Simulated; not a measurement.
**YbTl: one cell under several functionals**

Aim: hold the geometry of YbTl and change the functional (LDA, PBEsol, r²SCAN), with LAPW and PAW, to see how pressure and electronic structure move. Some runs scale the volume too.

Computed with an electronic-structure code (DFT, scalar-relativistic, functionals as named in each step, unless a step's input says otherwise).

## Step 1: The system as given

Symmetry: Pm-3m, No. 221, cubic system. The conventional cell has a = 3.826 Å, b = 3.826 Å, c = 3.826 Å, α = 90.00°, β = 90.00°, γ = 90.00°. Around Yb (site symmetry m-3m) lie 8 Tl at 3.31 Å. Tl (site symmetry m-3m) is surrounded by 8 Yb at 3.31 Å.

As a file:

```
Yb Tl
1.0
     3.82600    0.00000    0.00000
     0.00000    3.82600    0.00000
     0.00000    0.00000    3.82600
Yb Tl
1 1
Direct
  0.50000 0.50000 0.50000
  0.00000 0.00000 0.00000
```

Atoms are numbered in the order of the input: Yb1, Tl2.

## Step 2: LDA, LAPW

input.yaml

```yaml
crystal:
  lattice:
    - [3.826, 0.0, 0.0]
    - [0.0, 3.826, 0.0]
    - [0.0, 0.0, 3.826]
  atoms:
    - { symbol: Yb, position: [0.5, 0.5, 0.5] }
    - { symbol: Tl, position: [0.0, 0.0, 0.0] }
kpoints:
  mp_grid: { grid: [10, 10, 10] }
  band_path:
    path:
      - [0.0, 0.0, 0.0]
      - [0.0, 0.5, 0.0]
      - [0.5, 0.5, 0.0]
      - [0.0, 0.0, 0.0]
      - [0.5, 0.5, 0.5]
      - [0.0, 0.5, 0.0]
      - [0.5, 0.5, 0.5]
      - [0.5, 0.5, 0.0]
    npoints: 5
scf:
  occupations: { method: fermi_dirac, width: 0.05 }
hamiltonian:
  xc: lda
  pseudopotentials: { kind: all_electron, lapw: { basis_error: 0.0005 } }
output:
  forces: true
  stress: true
  eigenvalues: true
```

The program printed (excerpt; [...] marks lines left out):

```text
LAPW: plane waves up to 7.706 Å⁻¹, error target 5.0e-4 eV per atom; small_component_spin mean_spin; Yb in spheres of 1.763 Å, 34 of its electrons in bands, Dirac shells []; Tl in spheres of 1.551 Å, 35 of its electrons in bands, Dirac shells []
[...]
Pseudopotentials: kind: all_electron
Pseudopotential: Yb, LAPW, valence charge 34, Koelling and Harmon's equation, gaussian nucleus
Pseudopotential: Tl, LAPW, valence charge 35, Koelling and Harmon's equation, gaussian nucleus
Functional definition: SPW92
[...]
Crystal: 2 atoms, lattice volume = 56.006 Å³
Basis set: ecut = 226.23432505803967 eV, 461 PW (Γ), exchange–correlation at level 2
Bands: 42, of which v1, the nominal top of the filled ones, is band 35 counted from 1 (34 counted from 0)
Symmetry: 48 space group operations
Space group: Pm-3m (ITA 221), of the structure as read, at distance tolerance 3.8e-5 Å
k-points: 56 of 1000
[...]
SCF iter   1: F=—  HF=-932791.692031 eV  |F-HF|=—  |Δ(HF+E_count)|=         —  Δρ=6.01e-2  dr2=4.45e0  ethr=6.44e-3  ⟨swp⟩=2.0  Hψ=14396  notcnv=0
[...]
SCF iter  17: F=-932788.849301 eV  HF=-932788.849301 eV  |F-HF|=1.02e-7  |Δ(HF+E_count)|=   1.16e-7  Δρ=2.83e-6  dr2=9.57e-9  ethr=2.10e-10  ⟨swp⟩=2.0  Hψ=6989  notcnv=0
[...]
NSCF: frozen V_eff on 36 k-points
SCF converged after 17 iterations
Free energy (F): -932788.849301 eV
[...]
E sigma→0 (E₀):  -932788.842296 eV
Entropy (-TS):   -0.014011 eV (-7.006 meV/atom)
Fermi energy:    15.555972 eV
[...]
--- Forces (eV/Å), atoms counted from 1 ---
  atom   1  Yb     0.00000000    -0.00000000    -0.00000000
  atom   2  Tl    -0.00000000     0.00000000     0.00000000
[...]
--- Stress (GPa, compression-positive) ---
       -4.006633       0.000000       0.000000
        0.000000      -4.006633       0.000000
        0.000000       0.000000      -4.006633
  P = ⅓ Tr σ = -4.0066 GPa (-40.066 kbar)
--- Band table (eV; the first three rows and the last of 56) ---
[...]
```

It took 61 s on 1 thread, shared host.

Read from it: pressure -4.01 GPa; no gap.

## Step 3: LDA, PAW

input.yaml: that of step 2 with these lines changed.

```diff
@@ -25,3 +25,3 @@
   xc: lda
-  pseudopotentials: { kind: all_electron, lapw: { basis_error: 0.0005 } }
+  pseudopotentials: { kind: paw }
 output:
@@ -30 +30,2 @@
   eigenvalues: true
+  efg: { contact_densities: true }
```

The program printed (excerpt; [...] marks lines left out):

```text
Yb, Tl: output.efg is read without spin–orbit coupling, which moves field gradients at and beside such atoms by some per cent and up to a factor of two; PAW files take it under magnetization.noncollinear and magnetization.spin_orbit
[...]
Pseudopotentials: kind: paw
Pseudopotential: Yb, paw, valence charge 24, recommended cutoff 420 eV (normal)
Pseudopotential: Tl, paw, valence charge 13, recommended cutoff 420 eV (normal)
Functional definition: SPW92
[...]
Crystal: 2 atoms, lattice volume = 56.006 Å³
Basis set: ecut = 420 eV, 1045 PW (Γ)
Bands: 23, of which v1, the nominal top of the filled ones, is band 19 counted from 1 (18 counted from 0)
Symmetry: 48 space group operations
Space group: Pm-3m (ITA 221), of the structure as read, at distance tolerance 3.8e-5 Å
k-points: 56 of 1000
[...]
Free energy (F): -24708.244524 eV
[...]
E sigma→0 (E₀):  -24708.237447 eV
Entropy (-TS):   -0.014155 eV (-7.078 meV/atom)
Fermi energy:    12.113588 eV
[...]
--- Forces (eV/Å), atoms counted from 1 ---
  atom   1  Yb     0.00000000    -0.00000000     0.00000000
  atom   2  Tl     0.00000000     0.00000000    -0.00000000
[...]
--- Stress (GPa, compression-positive) ---
       -4.014946       0.000000       0.000000
        0.000000      -4.014946       0.000000
        0.000000       0.000000      -4.014946
  P = ⅓ Tr σ = -4.0149 GPa (-40.149 kbar)
--- PAW observables at the nuclei: V_zz in 10²¹ V/m², potentials from the cell's mean, atoms counted from 1 ---
  atom   1  Yb V_zz =    +0.000000   η = 0.0000   by run symmetry: forbidden
            electrostatic potential = -13563.174453 V   contact ρ = 6404736.750493 e/Å³
  atom   2  Tl V_zz =    -0.000000   η = 0.0000   by run symmetry: forbidden
            electrostatic potential = -17135.707674 V   contact ρ = 15225098.219434 e/Å³
--- Band table (eV; the first three rows and the last of 56) ---
[... band rows left out ...]
[...]
```

Run time: 26 s. Hardware: 1 thread, shared host.

This run gives: pressure -4.01 GPa; no gap.

## Step 4: LDA, LAPW, volume × 0.96

input.yaml

```yaml
crystal:
  lattice:
    - [3.7742909586, 0.0, 0.0]
    - [0.0, 3.7742909586, 0.0]
    - [0.0, 0.0, 3.7742909586]
  atoms:
    - { symbol: Yb, position: [0.5, 0.5, 0.5] }
    - { symbol: Tl, position: [0.0, 0.0, 0.0] }
kpoints:
  mp_grid: { grid: [10, 10, 10] }
scf:
  occupations: { method: fermi_dirac, width: 0.05 }
hamiltonian:
  xc: lda
  pseudopotentials: { kind: all_electron, lapw: { basis_error: 0.0005 } }
output:
  forces: true
  stress: true
  eigenvalues: true
```

The program printed (excerpt; [...] marks lines left out):

```text
LAPW: plane waves up to 7.822 Å⁻¹, error target 5.0e-4 eV per atom; small_component_spin mean_spin; Yb in spheres of 1.737 Å, 34 of its electrons in bands, Dirac shells []; Tl in spheres of 1.531 Å, 35 of its electrons in bands, Dirac shells []
[...]
Pseudopotentials: kind: all_electron
Pseudopotential: Yb, LAPW, valence charge 34, Koelling and Harmon's equation, gaussian nucleus
Pseudopotential: Tl, LAPW, valence charge 35, Koelling and Harmon's equation, gaussian nucleus
Functional definition: SPW92
[...]
Crystal: 2 atoms, lattice volume = 53.766 Å³
Basis set: ecut = 233.09182095793082 eV, 461 PW (Γ), exchange–correlation at level 2
Bands: 42, of which v1, the nominal top of the filled ones, is band 35 counted from 1 (34 counted from 0)
Symmetry: 48 space group operations
Space group: Pm-3m (ITA 221), of the structure as read, at distance tolerance 3.8e-5 Å
k-points: 56 of 1000
[...]
SCF iter   1: F=—  HF=-932791.897211 eV  |F-HF|=—  |Δ(HF+E_count)|=         —  Δρ=6.30e-2  dr2=4.48e0  ethr=6.48e-3  ⟨swp⟩=2.0  Hψ=14395  notcnv=0
[...]
SCF iter  17: F=-932788.895796 eV  HF=-932788.895796 eV  |F-HF|=4.66e-10  |Δ(HF+E_count)|=   1.20e-8  Δρ=6.69e-7  dr2=2.08e-10  ethr=2.33e-11  ⟨swp⟩=2.0  Hψ=6987  notcnv=0
[...]
SCF converged after 17 iterations
Free energy (F): -932788.895796 eV
[...]
E sigma→0 (E₀):  -932788.888932 eV
Entropy (-TS):   -0.013727 eV (-6.864 meV/atom)
Fermi energy:    16.324669 eV
[...]
--- Forces (eV/Å), atoms counted from 1 ---
  atom   1  Yb     0.00000000    -0.00000000     0.00000000
  atom   2  Tl    -0.00000000     0.00000000    -0.00000000
[...]
--- Stress (GPa, compression-positive) ---
       -2.577013       0.000000       0.000000
        0.000000      -2.577013       0.000000
        0.000000       0.000000      -2.577013
  P = ⅓ Tr σ = -2.5770 GPa (-25.770 kbar)
--- Band table (eV; the first three rows and the last of 56) ---
[...]
```

Run time: 35 s. Hardware: 1 thread, shared host.

Read from it: pressure -2.58 GPa; no gap.

## Step 5: LDA, PAW, volume × 0.96

input.yaml: that of step 4 with these lines changed.

```diff
@@ -14,3 +14,3 @@
   xc: lda
-  pseudopotentials: { kind: all_electron, lapw: { basis_error: 0.0005 } }
+  pseudopotentials: { kind: paw }
 output:
@@ -19 +19,2 @@
   eigenvalues: true
+  efg: { contact_densities: true }
```

The program printed (excerpt; [...] marks lines left out):

```text
Yb, Tl: output.efg is read without spin–orbit coupling, which moves field gradients at and beside such atoms by some per cent and up to a factor of two; PAW files take it under magnetization.noncollinear and magnetization.spin_orbit
[...]
Pseudopotentials: kind: paw
Pseudopotential: Yb, paw, valence charge 24, recommended cutoff 420 eV (normal)
Pseudopotential: Tl, paw, valence charge 13, recommended cutoff 420 eV (normal)
Functional definition: SPW92
[...]
Crystal: 2 atoms, lattice volume = 53.766 Å³
Basis set: ecut = 420 eV, 1021 PW (Γ)
Bands: 23, of which v1, the nominal top of the filled ones, is band 19 counted from 1 (18 counted from 0)
Symmetry: 48 space group operations
Space group: Pm-3m (ITA 221), of the structure as read, at distance tolerance 3.8e-5 Å
k-points: 56 of 1000
[...]
Free energy (F): -24708.291138 eV
[...]
E sigma→0 (E₀):  -24708.284204 eV
Entropy (-TS):   -0.013868 eV (-6.934 meV/atom)
Fermi energy:    12.739079 eV
[...]
--- Forces (eV/Å), atoms counted from 1 ---
  atom   1  Yb     0.00000000    -0.00000000     0.00000000
  atom   2  Tl     0.00000000    -0.00000000     0.00000000
[...]
--- Stress (GPa, compression-positive) ---
       -2.587635      -0.000000       0.000000
       -0.000000      -2.587635      -0.000000
        0.000000      -0.000000      -2.587635
  P = ⅓ Tr σ = -2.5876 GPa (-25.876 kbar)
--- PAW observables at the nuclei: V_zz in 10²¹ V/m², potentials from the cell's mean, atoms counted from 1 ---
  atom   1  Yb V_zz =    -0.000000   η = 0.0000   by run symmetry: forbidden
            electrostatic potential = -13563.928120 V   contact ρ = 6404741.326168 e/Å³
  atom   2  Tl V_zz =    +0.000000   η = 0.0000   by run symmetry: forbidden
            electrostatic potential = -17136.447568 V   contact ρ = 15225091.870139 e/Å³
--- Band table (eV; the first three rows and the last of 56) ---
[... band rows left out ...]
[...]
```

Run time: 6 s. Hardware: 1 thread, shared host.

This run gives: pressure -2.59 GPa; no gap.

## Step 6: PBEsol, LAPW

input.yaml

```yaml
crystal:
  lattice:
    - [3.826, 0.0, 0.0]
    - [0.0, 3.826, 0.0]
    - [0.0, 0.0, 3.826]
  atoms:
    - { symbol: Yb, position: [0.5, 0.5, 0.5] }
    - { symbol: Tl, position: [0.0, 0.0, 0.0] }
kpoints:
  mp_grid: { grid: [10, 10, 10] }
  band_path:
    path:
      - [0.0, 0.0, 0.0]
      - [0.0, 0.5, 0.0]
      - [0.5, 0.5, 0.0]
      - [0.0, 0.0, 0.0]
      - [0.5, 0.5, 0.5]
      - [0.0, 0.5, 0.0]
      - [0.5, 0.5, 0.5]
      - [0.5, 0.5, 0.0]
    npoints: 5
scf:
  occupations: { method: fermi_dirac, width: 0.05 }
hamiltonian:
  xc: pbesol
  pseudopotentials: { kind: all_electron, lapw: { basis_error: 0.0005 } }
output:
  forces: true
  stress: true
  eigenvalues: true
```

The program printed (excerpt; [...] marks lines left out):

```text
LAPW: plane waves up to 7.705 Å⁻¹, error target 5.0e-4 eV per atom; small_component_spin mean_spin; Yb in spheres of 1.763 Å, 34 of its electrons in bands, Dirac shells []; Tl in spheres of 1.551 Å, 35 of its electrons in bands, Dirac shells []
[...]
Pseudopotentials: kind: all_electron
Pseudopotential: Yb, LAPW, valence charge 34, Koelling and Harmon's equation, gaussian nucleus
Pseudopotential: Tl, LAPW, valence charge 35, Koelling and Harmon's equation, gaussian nucleus
Functional definition: PBEsol
[...]
Crystal: 2 atoms, lattice volume = 56.006 Å³
Basis set: ecut = 226.17969622146472 eV, 461 PW (Γ), exchange–correlation at level 2
Bands: 42, of which v1, the nominal top of the filled ones, is band 35 counted from 1 (34 counted from 0)
Symmetry: 48 space group operations
Space group: Pm-3m (ITA 221), of the structure as read, at distance tolerance 3.8e-5 Å
k-points: 56 of 1000
[...]
the basis was enlarged: its passes take 466.0 KiB over the memory plan, 1 of 1 planned eigensolver slots
[...]
SCF iter  17: F=-933053.390608 eV  HF=-933053.390608 eV  |F-HF|=8.15e-10  |Δ(HF+E_count)|=   1.30e-8  Δρ=1.05e-6  dr2=5.53e-10  ethr=2.33e-11  ⟨swp⟩=2.0  Hψ=6988  notcnv=0
[...]
NSCF: frozen V_eff on 36 k-points
SCF converged after 17 iterations
Free energy (F): -933053.390608 eV
[...]
E sigma→0 (E₀):  -933053.382820 eV
Entropy (-TS):   -0.015577 eV (-7.789 meV/atom)
Fermi energy:    15.749931 eV
[...]
--- Forces (eV/Å), atoms counted from 1 ---
  atom   1  Yb     0.00000000    -0.00000000     0.00000000
  atom   2  Tl    -0.00000000     0.00000000     0.00000000
[...]
--- Stress (GPa, compression-positive) ---
       -1.891205       0.000000       0.000000
        0.000000      -1.891205       0.000000
        0.000000       0.000000      -1.891205
  P = ⅓ Tr σ = -1.8912 GPa (-18.912 kbar)
--- Band table (eV; the first three rows and the last of 56) ---
[...]
```

It took 27 s on 1 thread, shared host.

In short: pressure -1.89 GPa; no gap.

[end of part 1 of 2]
